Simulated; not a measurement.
# GaCuSe2 (I-III-VI2 ordering on zincblende lattice): optics inputs, tried as typed

Aim: run 2 optics inputs for GaCuSe2 (I-III-VI2 ordering on zincblende lattice) as typed, and read from each log whether it ends well.

Computed with an electronic-structure code (plane waves, PAW; the settings change from run to run, as each input shows, unless a step's input says otherwise).

7 further runs of the same task are left out: 6 that didn't finish, 1 set aside as unsound or not needed.

**What is known from experiment.**

Ellipsometry at room temperature on a single crystal, grown from indium solvent and containing a little In in place of Ga, gives a valence-band top with a spin-orbit splitting of 0.227 eV and a crystal-field splitting $-\Delta_{cf}$ of 0.093 eV, the sign being reversed [1]. Both are parameters derived from the three lowest gap energies; with both interactions present, neither equals a separation between adjacent levels at $\Gamma$.

In the same crystal the $E_1(A)$ transition, fitted as a critical point, lies at $3.127 \pm 0.002$ eV for $\mathbf{E} \parallel c$ and $3.247 \pm 0.005$ eV for $\mathbf{E} \perp c$ [1]. The ordinary refractive index is 2.904 at 1.4 eV [1]; dispersion places this above the static electronic limit.

A Cu-poor, polycrystalline co-evaporated film on soda-lime glass, possibly with a trace of Cu$_2$Se, has a direct gap of $1.62 \pm 0.01$ eV from a Tauc plot [2]. This is a little below the usual crystal value of about 1.7 eV, and it is an absorption-edge extrapolation, not a fitted critical point. Against a static calculation without spin-orbit coupling, that coupling lowers the gap by roughly 0.05 eV, and lattice vibrations lower it further.

Sources

[1] "Optical functions and electronic structure of CuInSe2, CuGaSe2, CuInS2, and CuGaS2" (2001, arXiv:cond-mat/0112048)
[2] "Surface and Bulk Effects of K in Cu$_{1-x}$K$_x$In$_{1-y}$Ga$_y$Se$_2$ Solar Cells" (2017, arXiv:1704.01593)

This is context; the session makes no direct comparison.

### 1 The structure to begin with

The structure is tetragonal, space group I-42d (No. 122). Conventional cell: a = 5.608 Å, b = 5.608 Å, c = 11.099 Å, α = 90.00°, β = 90.00°, γ = 90.00°. Cu (site symmetry -4) has 4 Se at 2.41 Å as nearest neighbours. Se (site symmetry 2) has 2 Cu at 2.41 Å and 2 Ga at 2.43 Å as nearest neighbours. Ga (site symmetry -4) is surrounded by 4 Se at 2.43 Å.

Coordinates:

```xyz
8
Lattice="-2.8041 2.8041 5.5493 2.8041 -2.8041 5.5493 2.8041 2.8041 -5.5493" Properties=species:S:1:pos:R:3 pbc="T T T"
Cu    0.0000    0.0000    0.0000
Se    1.3816    1.4021    1.3873
Cu    0.0000    2.8041    2.7746
Se    1.4021   -1.4225    4.1620
Ga    0.0000    0.0000    5.5493
Se    1.4225    1.4021    6.9366
Ga    2.8041    0.0000    2.7746
Se   -1.4021    1.4225    4.1620
```

The cell was relaxed beforehand with r2SCAN; those runs aren't shown. No spin polarisation is used; should the compound be magnetic, its bands and low-energy spectrum would differ.

### 2 Input 1

input.yaml reads:

```yaml
crystal:
  lattice:
    - [-2.8041298043, 2.8041298043, 5.5492790669]
    - [2.8041298043, -2.8041298043, 5.5492790669]
    - [2.8041298043, 2.8041298043, -5.5492790669]
  atoms:
    - { symbol: Cu, position: [0.0, 0.0, 0.0] }
    - { symbol: Se, position: [0.375, 0.3713580953, 0.4963580953] }
    - { symbol: Cu, position: [0.75, 0.25, 0.5] }
    - { symbol: Se, position: [0.1213580953, 0.625, -0.0036419047] }
    - { symbol: Ga, position: [0.5, 0.5, 0.0] }
    - { symbol: Se, position: [0.875, 0.8786419047, 0.5036419047] }
    - { symbol: Ga, position: [0.25, 0.75, 0.5] }
    - { symbol: Se, position: [0.6286419047, 0.125, 0.0036419047] }
kpoints:
  mp_grid: { grid: [6, 6, 6] }
hamiltonian:
  xc: pbe
scf:
  occupations: { method: fixed }
output:
  optics: { e_range: [0, 12], de: 0.05, sigma: 0.1, bands: auto }
  write_density: true
  write_potential: true
  elf: true
  volumetric_format: npy
```

The run is started by

```console
$ dft run input.yaml --threads 4 --pin off --max-ram 5529MiB --backend cpu --events-out ev --progress --plain --runs-dir out
```

Standard output:

```text
Warning: RAYON_NUM_THREADS=4 ignored (pool sized by the plan → 4); use --threads N
Engine: dft, aarch64-unknown-linux-gnu
Pseudopotentials: kind: paw
Pseudopotential: Cu, paw, valence charge 19, recommended cutoff 420 eV (normal), Cu.paw
Pseudopotential: Se, paw, valence charge 16, recommended cutoff 420 eV (normal), Se.paw
Pseudopotential: Ga, paw, valence charge 13, recommended cutoff 420 eV (normal), Ga.paw
Functional definition: PBE
  parameter kappa = 0.804
  parameter beta = 0.06672455060314922
  exchange = pbe_x(kappa = kappa, mu = beta*pi^2/3)
  correlation = pbe_c(beta = beta)
Crystal: 8 atoms, lattice volume = 174.539 Å³
Basis set: ecut = 420 eV, 3451 PW (Γ)
Bands: 77, of which v1, the nominal top of the filled ones, is band 64 counted from 1 (63 counted from 0)
Symmetry: 8 space group operations
Space group: I-42d (ITA 122), of the structure as read, at distance tolerance 5.6e-5 Å
k-points: 30 of 216 (time reversal used)
Non-local potential: Cu, projectors of the file, l = 0: 3, l = 1: 2, l = 2: 3, l = 3: 1
Non-local potential: Se, projectors of the file, l = 0: 2, l = 1: 2, l = 2: 3, l = 3: 1
Non-local potential: Ga, projectors of the file, l = 0: 2, l = 1: 2, l = 2: 3, l = 3: 1
PAW form: soft (Blöchl's): semilocal exchange-correlation on the pseudo side does not see the compensation charge
PAW one-centre angular grid: Cu, 590 points (default); XC on 64 Gauss nodes
PAW one-centre angular grid: Se, 590 points (default); XC on 64 Gauss nodes
PAW one-centre angular grid: Ga, 590 points (default); XC on 64 Gauss nodes
Initial density: superposition of atomic densities (neutral atoms: chi_scale 0, normalization atom), corrected by the library's trained network
Initial wavefunctions: pseudopotential atomic-orbital guess
Functional: x = pbe(κ = 0.804, μ = 0.2195149727645171), c = pbe(β = 0.06672455060314922)
SCF iter   1: F=—  HF=-42696.473424 eV  |F-HF|=—  |Δ(HF+E_count)|=         —  Δρ=7.09e-4  dr2=9.93e-4  ethr=1.77e-3  ⟨swp⟩=5.0  Hψ=6888  notcnv=0  defer=327
preconditioner: auto → Resta (q_TF=auto, 2.591 Å⁻¹)  ε∞=4.8  [insulator: Δε(μ)=0.170 eV  Ē_g=12.238 eV  n_scr=60 (ndim 8)  ℏωp=23.8 eV  f_vac=0.125  ε∞_Penn≈4.8]
SCF iter   2: F=—  HF=-42696.474212 eV  |F-HF|=—  |Δ(HF+E_count)|=   7.88e-4  Δρ=4.21e-4  dr2=2.41e-4  ethr=7.76e-7  ⟨swp⟩=3.0  Hψ=4985  notcnv=0  defer=330
SCF iter   3: F=—  HF=-42696.474289 eV  |F-HF|=—  |Δ(HF+E_count)|=   7.65e-5  Δρ=4.59e-4  dr2=2.44e-4  ethr=1.89e-7  ⟨swp⟩=2.0  Hψ=4053  notcnv=0  defer=305
SCF iter   4: F=—  HF=-42696.474270 eV  |F-HF|=—  |Δ(HF+E_count)|=   1.90e-5  Δρ=1.28e-4  dr2=1.88e-5  ethr=1.89e-7  ⟨swp⟩=2.0  Hψ=3963  notcnv=0  defer=232
SCF iter   5: F=—  HF=-42696.474249 eV  |F-HF|=—  |Δ(HF+E_count)|=   2.12e-5  Δρ=3.95e-5  dr2=2.11e-6  ethr=1.47e-8  ⟨swp⟩=2.0  Hψ=3165  notcnv=0  defer=225
SCF iter   6: F=—  HF=-42696.474195 eV  |F-HF|=—  |Δ(HF+E_count)|=   5.37e-5  Δρ=1.43e-5  dr2=3.83e-7  ethr=1.65e-9  ⟨swp⟩=2.0  Hψ=2865  notcnv=0  defer=225
SCF iter   7: F=—  HF=-42696.474195 eV  |F-HF|=—  |Δ(HF+E_count)|=   5.78e-7  Δρ=4.47e-6  dr2=4.77e-8  ethr=2.99e-10  ⟨swp⟩=2.0  Hψ=3165  notcnv=0  defer=225
SCF iter   8: F=—  HF=-42696.474195 eV  |F-HF|=—  |Δ(HF+E_count)|=   4.57e-8  Δρ=2.35e-6  dr2=1.12e-8  ethr=3.72e-11  ⟨swp⟩=2.0  Hψ=3765  notcnv=0  defer=225
SCF iter   9: F=—  HF=-42696.474195 eV  |F-HF|=—  |Δ(HF+E_count)|=   1.67e-8  Δρ=7.43e-7  dr2=1.01e-9  ethr=8.79e-12  ⟨swp⟩=2.0  Hψ=3765  notcnv=0  defer=225
SCF iter  10: F=—  HF=-42696.474195 eV  |F-HF|=—  |Δ(HF+E_count)|=   1.00e-9  Δρ=4.77e-7  dr2=2.85e-10  ethr=1.00e-12  ⟨swp⟩=2.0  Hψ=2967  notcnv=0  defer=225
SCF iter  11: F=—  HF=-42696.474195 eV  |F-HF|=—  |Δ(HF+E_count)|=    0.00e0  Δρ=6.31e-8  dr2=7.05e-12  ethr=1.00e-12  ⟨swp⟩=8.2  Hψ=10143  notcnv=0
SCF iter  12: F=-42696.474195 eV  HF=-42696.474195 eV  |F-HF|=7.28e-12  |Δ(HF+E_count)|=  2.18e-11  Δρ=3.18e-8  dr2=1.51e-12  ethr=1.00e-12  ⟨swp⟩=3.2  Hψ=4864  notcnv=0
SCF 1 converged in 12 iterations: F = -42696.474195 eV  dr2 = 1.51e-12
NSCF: frozen V_eff on 30 k-points
Optics k sum: 0 of 30 k-points
```

Wall time 4 min (4 threads of Arm Neoverse N1, shared host).

The run hit its time limit.

### 3 Input 2

input.yaml, as its differences from that of step 2:

```diff
@@ -15,3 +15,3 @@
 kpoints:
-  mp_grid: { grid: [6, 6, 6] }
+  mp_grid: { grid: [4, 4, 4] }
 hamiltonian:
@@ -19,8 +19,8 @@
 scf:
-  occupations: { method: fixed }
+  occupations: { method: fermi_dirac, width: 0.02 }
+  n_extra_bands: 48
+magnetization:
+  noncollinear: true
+  spin_orbit: true
 output:
-  optics: { e_range: [0, 12], de: 0.05, sigma: 0.1, bands: auto }
-  write_density: true
-  write_potential: true
-  elf: true
-  volumetric_format: npy
+  optics: { e_range: [0, 12], de: 0.05, sigma: 0.1, bands: scf }
```

The run is started by

```console
$ dft run input.yaml --threads 4 --pin off --max-ram 5529MiB --backend cpu --events-out ev --progress --plain --runs-dir out
```

Standard output:

```text
Warning: RAYON_NUM_THREADS=4 ignored (pool sized by the plan → 4); use --threads N
scf.n_extra_bands = 48 over 128 filled bands (N_el = 128.0): the run solves 176 bands
Engine: dft, aarch64-unknown-linux-gnu
Pseudopotentials: kind: paw_fr
Pseudopotential: Cu, paw_fr, valence charge 19, recommended cutoff 420 eV (normal), Cu.paw#standard-fr
Pseudopotential: Se, paw_fr, valence charge 16, recommended cutoff 420 eV (normal), Se.paw#standard-fr
Pseudopotential: Ga, paw_fr, valence charge 13, recommended cutoff 420 eV (normal), Ga.paw#standard-fr
Functional definition: PBE
  parameter kappa = 0.804
  parameter beta = 0.06672455060314922
  exchange = pbe_x(kappa = kappa, mu = beta*pi^2/3)
  correlation = pbe_c(beta = beta)
non-collinear run that drives no moment, with spin-orbit: no starting moment large enough to seed its density (crystal.atoms[].spin), no starting occupations that ask for one, no magnetisation constraint and no magnetic field, so the semilocal B_xc is pinned to zero
Crystal: 8 atoms, lattice volume = 174.539 Å³
Basis set: ecut = 420 eV, 3451 PW (Γ)
Bands: 176, of which v1, the nominal top of the filled ones, is band 128 counted from 1 (127 counted from 0)
Symmetry: 8 space group operations + 8 with time reversal
Magnetic group: BNS 122.334 (UNI 994), of the structure as read, at distance tolerance 5.6e-5 Å
k-points: 13 of 64 (time reversal used)
Projection manifold: j_resolved (fully-relativistic pseudo-atomic orbitals)
Non-local potential: Cu, projectors of the file, l = 0: 3, l = 1: 4, l = 2: 6, l = 3: 2
Non-local potential: Se, projectors of the file, l = 0: 2, l = 1: 4, l = 2: 6, l = 3: 2
Non-local potential: Ga, projectors of the file, l = 0: 2, l = 1: 4, l = 2: 6, l = 3: 2
PAW form: soft (Blöchl's): semilocal exchange-correlation on the pseudo side does not see the compensation charge
PAW one-centre angular grid: Cu, 590 points (default); XC on 64 Gauss nodes
PAW one-centre angular grid: Se, 590 points (default); XC on 96 Gauss nodes
PAW one-centre angular grid: Ga, 590 points (default); XC on 64 Gauss nodes
Initial density: superposition of atomic densities (chi_scale 0.1, normalization cell, long waves kept (reshape's long-wave potential 0.00 eV rms))
Initial wavefunctions: pseudopotential atomic-orbital guess
Functional: x = pbe(κ = 0.804, μ = 0.2195149727645171), c = pbe(β = 0.06672455060314922)
SCF iter   1: F=—  HF=-42699.076215 eV  |F-HF|=—  |Δ(HF+E_count)|=         —  Δρ=5.18e-2  dr2=3.78e0  dr2_m=0.00e0 (ungated)  ethr=3.10e-3  |M|=0.00e0 ∫|m|=0.00e0 μB  |m|>n=0.0e0 m-floor=0.0e0 τ_xc=0.0e0  β_m=0.30  ⟨swp⟩=6.0  Hψ=11778  notcnv=0  defer=338
preconditioner: auto → Resta (q_TF=auto, 2.591 Å⁻¹)  ε∞=3.4  [insulator: Δε(μ)=0.450 eV  Ē_g=15.321 eV  σ=0.020 eV  W_gap=1.00  n_scr=60 (ndim 8)  ℏωp=23.8 eV  f_vac=0.055  D(μ)=0.00/eV (n_scr^D=0)  ε∞_Penn≈3.4]
spin=Noncollinear: Resta preconditioning applied to the charge; magnetization (m_x, m_y, m_z) channels mix plain (no charge-response kernel on spin).
SCF iter   2: F=—  HF=-42698.332951 eV  |F-HF|=—  |Δ(HF+E_count)|=   7.43e-1  Δρ=3.12e-2  dr2=1.11e0  dr2_m=0.00e0 (ungated)  ethr=2.96e-3  |M|=0.00e0 ∫|m|=0.00e0 μB  |m|>n=0.0e0 m-floor=0.0e0 τ_xc=0.0e0  β_m=0.36  ⟨swp⟩=2.0  Hψ=2973  notcnv=0  defer=550
SCF iter   3: F=—  HF=-42698.120473 eV  |F-HF|=—  |Δ(HF+E_count)|=   2.12e-1  Δρ=1.91e-2  dr2=4.95e-1  dr2_m=0.00e0 (ungated)  ethr=8.69e-4  |M|=0.00e0 ∫|m|=0.00e0 μB  |m|>n=0.0e0 m-floor=0.0e0 τ_xc=0.0e0  β_m=0.57  ⟨swp⟩=2.0  Hψ=2999  notcnv=0  defer=554
SCF iter   4: F=—  HF=-42698.028198 eV  |F-HF|=—  |Δ(HF+E_count)|=   9.23e-2  Δρ=1.16e-2  dr2=1.64e-1  dr2_m=0.00e0 (ungated)  ethr=3.87e-4  |M|=0.00e0 ∫|m|=0.00e0 μB  |m|>n=0.0e0 m-floor=0.0e0 τ_xc=0.0e0  β_m=0.58  ⟨swp⟩=2.6  Hψ=2793  notcnv=0  defer=554
SCF iter   5: F=—  HF=-42698.010944 eV  |F-HF|=—  |Δ(HF+E_count)|=   1.73e-2  Δρ=2.81e-3  dr2=1.03e-2  dr2_m=0.00e0 (ungated)  ethr=1.28e-4  |M|=0.00e0 ∫|m|=0.00e0 μB  |m|>n=0.0e0 m-floor=0.0e0 τ_xc=0.0e0  β_m=0.63  ⟨swp⟩=2.0  Hψ=3645  notcnv=0  defer=554
SCF iter   6: F=—  HF=-42698.011733 eV  |F-HF|=—  |Δ(HF+E_count)|=   7.89e-4  Δρ=1.36e-3  dr2=2.91e-3  dr2_m=0.00e0 (ungated)  ethr=8.06e-6  |M|=0.00e0 ∫|m|=0.00e0 μB  |m|>n=0.0e0 m-floor=0.0e0 τ_xc=0.0e0  β_m=0.77  ⟨swp⟩=2.0  Hψ=2740  notcnv=0  defer=554
SCF iter   7: F=—  HF=-42698.012367 eV  |F-HF|=—  |Δ(HF+E_count)|=   6.34e-4  Δρ=6.85e-4  dr2=6.63e-4  dr2_m=0.00e0 (ungated)  ethr=2.27e-6  |M|=0.00e0 ∫|m|=0.00e0 μB  |m|>n=0.0e0 m-floor=0.0e0 τ_xc=0.0e0  β_m=0.78  ⟨swp⟩=2.1  Hψ=2654  notcnv=0  defer=554
SCF iter   8: F=—  HF=-42698.012500 eV  |F-HF|=—  |Δ(HF+E_count)|=   1.33e-4  Δρ=2.68e-4  dr2=9.75e-5  dr2_m=0.00e0 (ungated)  ethr=5.18e-7  |M|=0.00e0 ∫|m|=0.00e0 μB  |m|>n=0.0e0 m-floor=0.0e0 τ_xc=0.0e0  β_m=0.86  ⟨swp⟩=2.0  Hψ=3110  notcnv=0  defer=554
SCF iter   9: F=—  HF=-42698.012528 eV  |F-HF|=—  |Δ(HF+E_count)|=   2.80e-5  Δρ=5.01e-5  dr2=3.63e-6  dr2_m=0.00e0 (ungated)  ethr=7.61e-8  |M|=0.00e0 ∫|m|=0.00e0 μB  |m|>n=0.0e0 m-floor=0.0e0 τ_xc=0.0e0  β_m=0.93  ⟨swp⟩=2.0  Hψ=2282  notcnv=0  defer=554
SCF iter  10: F=—  HF=-42698.012468 eV  |F-HF|=—  |Δ(HF+E_count)|=   6.03e-5  Δρ=7.13e-6  dr2=9.03e-8  dr2_m=0.00e0 (ungated)  ethr=2.83e-9  |M|=0.00e0 ∫|m|=0.00e0 μB  |m|>n=0.0e0 m-floor=0.0e0 τ_xc=0.0e0  β_m=0.91  ⟨swp⟩=2.0  Hψ=2412  notcnv=0  defer=554
SCF iter  11: F=—  HF=-42698.012468 eV  |F-HF|=—  |Δ(HF+E_count)|=   2.69e-7  Δρ=3.51e-6  dr2=1.31e-8  dr2_m=0.00e0 (ungated)  ethr=7.06e-11  |M|=0.00e0 ∫|m|=0.00e0 μB  |m|>n=0.0e0 m-floor=0.0e0 τ_xc=0.0e0  β_m=0.96  ⟨swp⟩=2.0  Hψ=2755  notcnv=0  defer=554
SCF iter  12: F=—  HF=-42698.012468 eV  |F-HF|=—  |Δ(HF+E_count)|=   1.07e-8  Δρ=3.04e-6  dr2=1.06e-8  dr2_m=0.00e0 (ungated)  ethr=1.02e-11  |M|=0.00e0 ∫|m|=0.00e0 μB  |m|>n=0.0e0 m-floor=0.0e0 τ_xc=0.0e0  β_m=0.78  ⟨swp⟩=2.0  Hψ=3400  notcnv=0  defer=554
SCF iter  13: F=—  HF=-42698.012468 eV  |F-HF|=—  |Δ(HF+E_count)|=   1.24e-9  Δρ=8.78e-7  dr2=9.27e-10  dr2_m=0.00e0 (ungated)  ethr=8.24e-12  |M|=0.00e0 ∫|m|=0.00e0 μB  |m|>n=0.0e0 m-floor=0.0e0 τ_xc=0.0e0  β_m=0.89  ⟨swp⟩=2.0  Hψ=2101  notcnv=0  defer=554
SCF iter  14: F=—  HF=-42698.012468 eV  |F-HF|=—  |Δ(HF+E_count)|=  7.28e-11  Δρ=4.35e-7  dr2=2.12e-10  dr2_m=0.00e0 (ungated)  ethr=1.00e-12  |M|=0.00e0 ∫|m|=0.00e0 μB  |m|>n=0.0e0 m-floor=0.0e0 τ_xc=0.0e0  β_m=0.74  ⟨swp⟩=2.0  Hψ=2605  notcnv=0  defer=554
SCF iter  15: F=—  HF=-42698.012468 eV  |F-HF|=—  |Δ(HF+E_count)|=  2.91e-11  Δρ=9.49e-8  dr2=1.02e-11  dr2_m=0.00e0 (ungated)  ethr=1.00e-12  |M|=0.00e0 ∫|m|=0.00e0 μB  |m|>n=0.0e0 m-floor=0.0e0 τ_xc=0.0e0  β_m=0.87  ⟨swp⟩=1.1  Hψ=1736  notcnv=0  defer=554
SCF iter  16: F=-42698.012468 eV  HF=-42698.012468 eV  |F-HF|=2.91e-11  |Δ(HF+E_count)|=  1.46e-11  Δρ=1.58e-8  dr2=3.48e-13  dr2_m=0.00e0 (ungated)  ethr=1.00e-12  |M|=0.00e0 ∫|m|=0.00e0 μB  |m|>n=0.0e0 m-floor=0.0e0 τ_xc=0.0e0  ⟨swp⟩=11.2  Hψ=11303  notcnv=0
SCF 1 converged in 16 iterations: F = -42698.012468 eV  dr2 = 3.48e-13
Optics k sum: 0 of 13 k-points
[...]
```

It took 10 min on 4 threads of Arm Neoverse N1, shared host.

The run hit its time limit.

### 4 How the runs ended

| input | settings | ended | time |
| --- | --- | --- | --- |
| 1 | PBE, 6×6×6, gaussian width 0.1 eV, scissors 0 eV | out of time | 4 min |
| 2 | PBE with spin-orbit coupling, 4×4×4, gaussian width 0.1 eV, scissors 0 eV | out of time | 10 min |

**Reading.** 2 out of time. No run passed without a fault or warning, so no result is quoted.
